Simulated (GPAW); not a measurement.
Ta3N:

```
CELL_PARAMETERS angstrom
3.03222 0.00000 0.00000
-1.51611 2.62598 0.00000
0.00000 0.00000 7.52414
ATOMIC_POSITIONS crystal
Ta 0.66667 0.33333 0.82607
Ta 0.33333 0.66667 0.17393
Ta 0.00000 0.00000 0.50000
N 0.00000 0.00000 0.00000
```

The cell comes from a database or a generator and needn't be the stable form of this composition.

```yaml
Program: GPAW 26.7.0
Task: relaxation of cell and atoms
Functional: BLYP
Potentials_or_basis: PAW data sets generated in the run's folder for this functional
Cutoff: 800 eV
Basis: pw
k_mesh: 7 × 7 × 3
Occupations: fermi-dirac, width 0.05 eV
Spin: no spin polarisation
```

At the start: pressure 6.2 GPa; volume 14.98 Å³/atom.

Where does the relaxation end?

Over 11 steps the energy falls by 10.5 meV/atom and the volume is 15.34 Å³/atom (+2.4 %); space group P-3m1 (No. 164, to 0.05 Å).

The path:
```tsv
step	energy change (eV)	largest force (eV/Å)	pressure (GPa)	volume (Å³)
1	0.0000	0.0366	6.16	59.91
2	-0.0132	0.0007	4.60	60.28
3	-0.0328	0.0755	-0.01	61.47
4	-0.0335	0.0547	-0.22	61.53
5	-0.0356	0.0512	-0.48	61.64
6	-0.0362	0.0896	-0.34	61.62
7	-0.0374	0.1382	0.02	61.52
8	-0.0385	0.1649	0.37	61.40
9	-0.0404	0.1267	0.65	61.26
10	-0.0414	0.0620	0.42	61.29
11	-0.0418	0.0012	0.04	61.36
```

Final structure:
```
Ta N
1.0
     3.02649    0.00000    0.00000
    -1.51324    2.62101    0.00000
     0.00000    0.00000    7.73581
Ta N
3 1
Direct
  0.66667 0.33333 0.82435
  0.33333 0.66667 0.17565
  0.00000 0.00000 0.50000
  0.00000 0.00000 0.00000
```

Caveat: the real-space grid changes only in steps as the cell moves.

Cost: the BLYP cell relaxation behind this (4 atoms in its input) took 7.4 min (wall time) on one thread of Arm Neoverse V1. The host was shared, so the time is rough.
